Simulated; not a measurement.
# C₃H₉NOZn: a spread of methods and bases

How do the results and run time of C₃H₉NOZn respond when the settings are drawn wide?

Method: the settings change from run to run; program: unnamed code, Gaussian basis.

## (1) The geometry

The geometry comes from an earlier relaxation with PBE0-D4 in a triple-zeta def2 set; it is a stationary point, not always the lowest conformer.

SMILES `CC(C)[O][Zn][NH2]`, 15 atoms, charge 0, spin multiplicity 1.

Atoms are counted from 1 here; the program's logs count them from 0.

Bond lengths: C1–C2 1.519 Å, C1–H7 1.093 Å, C1–H8 1.098 Å, C1–H9 1.092 Å, C2–C3 1.519 Å, C2–O4 1.402 Å, C2–H10 1.100 Å, C3–H11 1.098 Å, C3–H12 1.093 Å, C3–H13 1.092 Å, O4–Zn5 1.774 Å, Zn5–N6 1.810 Å, N6–H14 1.011 Å, N6–H15 1.011 Å. Angles: C2–C1–H7 111.7°, C2–C1–H8 110.2°, C2–C1–H9 110.3°, H7–C1–H8 107.7°, H7–C1–H9 108.5°, H8–C1–H9 108.3°, C1–C2–C3 111.5°, C1–C2–O4 111.5°, C1–C2–H10 108.0°, C3–C2–O4 111.5°, C3–C2–H10 108.0°, O4–C2–H10 106.1°, C2–C3–H11 110.2°, C2–C3–H12 111.7°, C2–C3–H13 110.3°, H11–C3–H12 107.7°, H11–C3–H13 108.3°, H12–C3–H13 108.5° and more.

## (2) CAM-B3LYP/def2-SVPD

Options: relativity set to none, the search for lower states set to light.

The input, in.yaml:

```yaml
crystal:
  periodic: [false, false, false]
  atoms:
    - {symbol: C, position_ang: [-0.527179, -1.242468, 1.153961]}
    - {symbol: C, position_ang: [0.661491, -0.308895, 1.003752]}
    - {symbol: C, position_ang: [1.578538, -0.753796, -0.122493]}
    - {symbol: O, position_ang: [0.251799, 1.021422, 0.838778]}
    - {symbol: Zn, position_ang: [-0.687783, 1.597979, -0.551638]}
    - {symbol: N, position_ang: [-1.633382, 2.436594, -1.847897]}
    - {symbol: H, position_ang: [-0.212347, -2.265161, 1.378860]}
    - {symbol: H, position_ang: [-1.107469, -1.269419, 0.222794]}
    - {symbol: H, position_ang: [-1.181961, -0.896512, 1.956011]}
    - {symbol: H, position_ang: [1.236676, -0.337822, 1.941370]}
    - {symbol: H, position_ang: [1.028702, -0.773840, -1.072344]}
    - {symbol: H, position_ang: [1.976302, -1.757317, 0.051564]}
    - {symbol: H, position_ang: [2.416370, -0.061448, -0.225324]}
    - {symbol: H, position_ang: [-1.206857, 2.469072, -2.763415]}
    - {symbol: H, position_ang: [-2.592911, 2.141620, -1.963978]}
basis:
  gaussian: {orbitals: def2-SVPD}
hamiltonian: {xc: {name: CAM-B3LYP}, pseudopotentials: {relativity: none}}
scf: {lower_state_search: light}
output: {forces: true}
```

Command:

```bash
> dft run in.yaml --threads 4 --pin off --events-out ev --progress --plain --max-ram 11315MiB
```

Output, shortened:

```text
Functional definition: CAM-B3LYP
  name "CAM-B3LYP"
  cite "Yanai, Tew & Handy, Chem. Phys. Lett. 393, 51 (2004) doi:10.1016/j.cplett.2004.06.011"
  cite "Iikura, Tsuneda, Yanai & Hirao, J. Chem. Phys. 115, 3540 (2001) doi:10.1063/1.1383587"
  cite "Becke, Phys. Rev. A 38, 3098 (1988) doi:10.1103/PhysRevA.38.3098"
  cite "Lee, Yang & Parr, Phys. Rev. B 37, 785 (1988) doi:10.1103/PhysRevB.37.785"
  cite "Vosko, Wilk & Nusair, Can. J. Phys. 58, 1200 (1980) doi:10.1139/p80-159"
[...]
  # Exact exchange under (alpha + beta erf(omega r))/r, Becke's under what is left of 1/r.
[...]
1861 factors; their error is unknown
649 factors; integrals over basis functions are off by at most 1.1e-5 eV
[...]
mean field -55204.08637410 eV, -2028.7127555744 hartree, gradient 2.4e-5 eV, S^2 0.000000; 0 other end points of the search recorded, 0 dependent functions left out
[...]
reference -55204.08653470 eV, -2028.7127614766 hartree; 36, 36 occupied and 173, 173 virtual orbitals, 1861 factors
Total energy: -55204.08653470 eV, -2028.7127614766 hartree
Atom 0 at    -0.527179    -1.242468     1.153961 Å, force    -0.014936     0.053410     0.005667 eV/Å
Atom 1 at     0.661491    -0.308895     1.003752 Å, force     0.043202    -0.028957     0.063735 eV/Å
Atom 2 at     1.578538    -0.753796    -0.122493 Å, force    -0.009274     0.058841    -0.001503 eV/Å
Atom 3 at     0.251799     1.021422     0.838778 Å, force    -0.038894     0.011326    -0.062549 eV/Å
Atom 4 at    -0.687783     1.597979    -0.551638 Å, force     0.079693     0.071967     0.164554 eV/Å
Atom 5 at    -1.633382     2.436594    -1.847897 Å, force     0.075703    -0.151146     0.072603 eV/Å
Atom 6 at    -0.212347    -2.265161     1.378860 Å, force     0.066100    -0.179447     0.038122 eV/Å
Atom 7 at    -1.107469    -1.269419     0.222794 Å, force    -0.088952    -0.001097    -0.154157 eV/Å
Atom 8 at    -1.181961    -0.896512     1.956011 Å, force    -0.107475     0.070213     0.146326 eV/Å
Atom 9 at     1.236676    -0.337822     1.941370 Å, force     0.069115    -0.012027     0.109717 eV/Å
Atom 10 at     1.028702    -0.773840    -1.072344 Å, force    -0.093343    -0.002322    -0.149141 eV/Å
Atom 11 at     1.976302    -1.757317     0.051564 Å, force     0.063622    -0.178985     0.039643 eV/Å
Atom 12 at     2.416370    -0.061448    -0.225324 Å, force     0.145761     0.127404    -0.007401 eV/Å
Atom 13 at    -1.206857     2.469072    -2.763415 Å, force     0.063539     0.117707    -0.224244 eV/Å
Atom 14 at    -2.592911     2.141620    -1.963978 Å, force    -0.253861     0.043113    -0.041372 eV/Å
Dipole moment:    -0.080769    -0.331090    -0.277240 e Å
```

It took 7.5 s on 4 threads of Arm Neoverse V2, shared host; peak memory 0.92 GiB.

Largest force 0.261 eV/Å, dipole 2.11 D.

## (3) B3LYP5/def2-TZVPD

Set apart from the defaults: charge +1, multiplicity 2, restricted open-shell orbitals, atoms shaken by 0.08 Å.

The input, in.yaml:

```yaml
crystal:
  periodic: [false, false, false]
  atoms:
    - {symbol: C, position_ang: [-0.461681, -1.312928, 1.093949]}
    - {symbol: C, position_ang: [0.777159, -0.314005, 1.078006]}
    - {symbol: C, position_ang: [1.591184, -0.775359, -0.091432]}
    - {symbol: O, position_ang: [0.170773, 0.934532, 0.817124]}
    - {symbol: Zn, position_ang: [-0.796647, 1.631643, -0.550654]}
    - {symbol: N, position_ang: [-1.536831, 2.451512, -1.718484]}
    - {symbol: H, position_ang: [-0.153015, -2.397836, 1.393620]}
    - {symbol: H, position_ang: [-1.188853, -1.278076, 0.255301]}
    - {symbol: H, position_ang: [-1.165956, -1.008144, 2.029945]}
    - {symbol: H, position_ang: [1.239112, -0.386793, 2.020422]}
    - {symbol: H, position_ang: [0.975902, -0.776919, -1.142296]}
    - {symbol: H, position_ang: [1.842622, -1.702503, -0.014112]}
    - {symbol: H, position_ang: [2.385406, 0.016826, -0.281117]}
    - {symbol: H, position_ang: [-1.182036, 2.538638, -2.752522]}
    - {symbol: H, position_ang: [-2.571959, 2.124176, -2.097743]}
basis:
  gaussian: {orbitals: def2-TZVPD}
total_charge: 1
magnetization: {spin_polarized: false, initial_magnetization: 1}
hamiltonian: {xc: {name: B3LYP5}}
output: {forces: true}
```

Same command.

Output, shortened:

```text
Functional definition: B3LYP5
  name "B3LYP5"
  cite "Stephens, Devlin, Chabalowski & Frisch, J. Phys. Chem. 98, 11623 (1994) doi:10.1021/j100096a001"
  cite "Becke, Phys. Rev. A 38, 3098 (1988) doi:10.1103/PhysRevA.38.3098"
  cite "Lee, Yang & Parr, Phys. Rev. B 37, 785 (1988) doi:10.1103/PhysRevB.37.785"
  cite "Vosko, Wilk & Nusair, Can. J. Phys. 58, 1200 (1980) doi:10.1139/p80-159"
[...]
1881 factors; their error is unknown
[...]
mean field -55201.08618781 eV, -2028.6025007621 hartree, gradient 1.6e-5 eV, S^2 0.750000; 6 other end points of the search recorded, 0 dependent functions left out
[...]
reference -55201.08652659 eV, -2028.6025132117 hartree; 36, 35 occupied and 284, 285 virtual orbitals, 1881 factors
Total energy: -55201.08652659 eV, -2028.6025132117 hartree
Atom 0 at    -0.461681    -1.312928     1.093949 Å, force    -2.887180    -0.967768     3.804314 eV/Å
[...]
Atom 5 at    -1.536831     2.451512    -1.718484 Å, force    -6.390466     2.191025    -9.753993 eV/Å
Atom 6 at    -0.153015    -2.397836     1.393620 Å, force    -0.063723     1.894298    -1.002972 eV/Å
Atom 7 at    -1.188853    -1.278076     0.255301 Å, force     1.105126    -0.096939     0.044711 eV/Å
Atom 8 at    -1.165956    -1.008144     2.029945 Å, force     1.684843    -0.490917    -1.965773 eV/Å
Atom 9 at     1.239112    -0.386793     2.020422 Å, force     0.584706     0.418426     1.291496 eV/Å
Atom 10 at     0.975902    -0.776919    -1.142296 Å, force     0.977416     0.209997     2.427691 eV/Å
Atom 11 at     1.842622    -1.702503    -0.014112 Å, force     2.365619    -5.542934     0.742146 eV/Å
Atom 12 at     2.385406     0.016826    -0.281117 Å, force    -0.355909    -1.480278     0.276340 eV/Å
Atom 13 at    -1.182036     2.538638    -2.752522 Å, force     0.107872     0.024643     2.638842 eV/Å
Atom 14 at    -2.571959     2.124176    -2.097743 Å, force     2.736488     1.221928     2.015020 eV/Å
Dipole moment:    -0.038654    -0.432837    -0.166437 e Å
```

It took 83 s on 4 threads of Arm Neoverse V2, shared host; peak memory 2.3 GiB.

Largest force 11.865 eV/Å.

## (4) rPW86-PBE/cc-pVDZ

The input, in.yaml:

```yaml
crystal:
  periodic: [false, false, false]
  atoms:
    - {symbol: C, position_ang: [-0.527179, -1.242468, 1.153961]}
    - {symbol: C, position_ang: [0.661491, -0.308895, 1.003752]}
    - {symbol: C, position_ang: [1.578538, -0.753796, -0.122493]}
    - {symbol: O, position_ang: [0.251799, 1.021422, 0.838778]}
    - {symbol: Zn, position_ang: [-0.687783, 1.597979, -0.551638]}
    - {symbol: N, position_ang: [-1.633382, 2.436594, -1.847897]}
    - {symbol: H, position_ang: [-0.212347, -2.265161, 1.378860]}
    - {symbol: H, position_ang: [-1.107469, -1.269419, 0.222794]}
    - {symbol: H, position_ang: [-1.181961, -0.896512, 1.956011]}
    - {symbol: H, position_ang: [1.236676, -0.337822, 1.941370]}
    - {symbol: H, position_ang: [1.028702, -0.773840, -1.072344]}
    - {symbol: H, position_ang: [1.976302, -1.757317, 0.051564]}
    - {symbol: H, position_ang: [2.416370, -0.061448, -0.225324]}
    - {symbol: H, position_ang: [-1.206857, 2.469072, -2.763415]}
    - {symbol: H, position_ang: [-2.592911, 2.141620, -1.963978]}
basis:
  gaussian: {orbitals: cc-pVDZ}
hamiltonian: {xc: {name: rPW86-PBE}}
output: {forces: true}
```

Same command.

Output, shortened:

```text
Functional definition: rPW86-PBE
  name "rPW86-PBE"
  cite "Murray, Lee & Langreth, J. Chem. Theory Comput. 5, 2754 (2009) doi:10.1021/ct900365q"
  cite "Perdew, Burke & Ernzerhof, Phys. Rev. Lett. 77, 3865 (1996) doi:10.1103/PhysRevLett.77.3865"
  parent pbe
[...]
1887 factors; their error is unknown
[...]
mean field -55252.47661863 eV, -2030.4910642610 hartree, gradient 3.3e-5 eV, S^2 0.000000; 0 other end points of the search recorded, 0 dependent functions left out
[...]
reference -55252.47675800 eV, -2030.4910693828 hartree; 36, 36 occupied and 122, 122 virtual orbitals, 1887 factors
Total energy: -55252.47675800 eV, -2030.4910693828 hartree
Atom 0 at    -0.527179    -1.242468     1.153961 Å, force     0.015576    -0.034748     0.045856 eV/Å
Atom 1 at     0.661491    -0.308895     1.003752 Å, force     0.089544    -0.562532    -0.075769 eV/Å
[...]
Atom 5 at    -1.633382     2.436594    -1.847897 Å, force     0.214420     0.458834     0.562396 eV/Å
Atom 6 at    -0.212347    -2.265161     1.378860 Å, force     0.118614    -0.476160     0.115210 eV/Å
Atom 7 at    -1.107469    -1.269419     0.222794 Å, force    -0.267129     0.000840    -0.396878 eV/Å
Atom 8 at    -1.181961    -0.896512     1.956011 Å, force    -0.316874     0.131581     0.359272 eV/Å
Atom 9 at     1.236676    -0.337822     1.941370 Å, force     0.245685     0.032611     0.418442 eV/Å
Atom 10 at     1.028702    -0.773840    -1.072344 Å, force    -0.227110     0.008948    -0.418339 eV/Å
Atom 11 at     1.976302    -1.757317     0.051564 Å, force     0.205426    -0.456665     0.062837 eV/Å
Atom 12 at     2.416370    -0.061448    -0.225324 Å, force     0.391630     0.295865    -0.071092 eV/Å
Atom 13 at    -1.206857     2.469072    -2.763415 Å, force     0.296974    -0.030214    -0.609726 eV/Å
Atom 14 at    -2.592911     2.141620    -1.963978 Å, force    -0.626490    -0.248009    -0.076917 eV/Å
Dipole moment:    -0.096129    -0.270353    -0.279287 e Å
```

It took 7 s on 4 threads of Arm Neoverse V2, shared host.

Largest force 1.027 eV/Å, dipole 1.92 D.

## (5) PBE-QIDH/ANO-RCC-VTZP

Options: multiplicity 3, finite nuclei, the search for lower states set to off.

in.yaml, as its differences from that of step 4:

```diff
@@ -19,4 +19,6 @@
 basis:
-  gaussian: {orbitals: cc-pVDZ}
-hamiltonian: {xc: {name: rPW86-PBE}}
+  gaussian: {orbitals: ANO-RCC-VTZP, nuclear_model: gaussian}
+magnetization: {spin_polarized: true, initial_magnetization: 2}
+hamiltonian: {xc: {name: PBE-QIDH}}
+scf: {lower_state_search: off}
 output: {forces: true}
```

Launched as before.

Output, shortened:

```text
Functional definition: PBE-QIDH
  name "PBE-QIDH"
  cite "Brémond, Sancho-García, Pérez-Jiménez & Adamo, J. Chem. Phys. 141, 031101 (2014) doi:10.1063/1.4890314"
  cite "Perdew, Burke & Ernzerhof, Phys. Rev. Lett. 77, 3865 (1996) doi:10.1103/PhysRevLett.77.3865"
[...]
1982 factors; integrals over basis functions are off by at most 1.3e-3 eV
[...]
mean field -55628.69554750 eV, -2044.3168548867 hartree, gradient 7.1e-6 eV, S^2 2.007608; 0 other end points of the search recorded, 0 dependent functions left out
10 core orbitals not correlated: weight in the atoms' cores, before any rotation towards them, 1.000 or more for the frozen orbitals, at most 0.000 for the correlated occupied ones
reference -55628.69557442 eV, -2044.3168558757 hartree; 27, 25 occupied and 298, 300 virtual orbitals, 1982 factors
second order -55.42956690 eV of doubles, -0.00000000 eV of singles
[...]
Atom 6 at    -0.212347    -2.265161     1.378860 Å, force    -0.007902     0.171321    -0.021031 eV/Å
Atom 7 at    -1.107469    -1.269419     0.222794 Å, force     0.124931     0.039696     0.187245 eV/Å
Atom 8 at    -1.181961    -0.896512     1.956011 Å, force     0.113227    -0.041441    -0.143468 eV/Å
Atom 9 at     1.236676    -0.337822     1.941370 Å, force    -0.108742     0.003016    -0.177760 eV/Å
Atom 10 at     1.028702    -0.773840    -1.072344 Å, force     0.099412     0.033434     0.205607 eV/Å
Atom 11 at     1.976302    -1.757317     0.051564 Å, force    -0.070812     0.156390     0.018686 eV/Å
Atom 12 at     2.416370    -0.061448    -0.225324 Å, force    -0.155779    -0.104244     0.017746 eV/Å
Atom 13 at    -1.206857     2.469072    -2.763415 Å, force     0.313868     0.667463    -0.859381 eV/Å
Atom 14 at    -2.592911     2.141620    -1.963978 Å, force    -1.076493     0.337383    -0.053607 eV/Å
Dipole moment:    -0.211947     0.159816    -0.309610 e Å
Checks for a lower state left out: starts, cluster_reference, orbital_swaps, neighbouring_geometries, increment
```

Run time: 3 min. Hardware: 4 threads of Arm Neoverse V2, shared host; peak memory 2.6 GiB.

Largest force 2.754 eV/Å, dipole 1.96 D, ⟨S²⟩ 2.008.

[end of part 1 of 2]
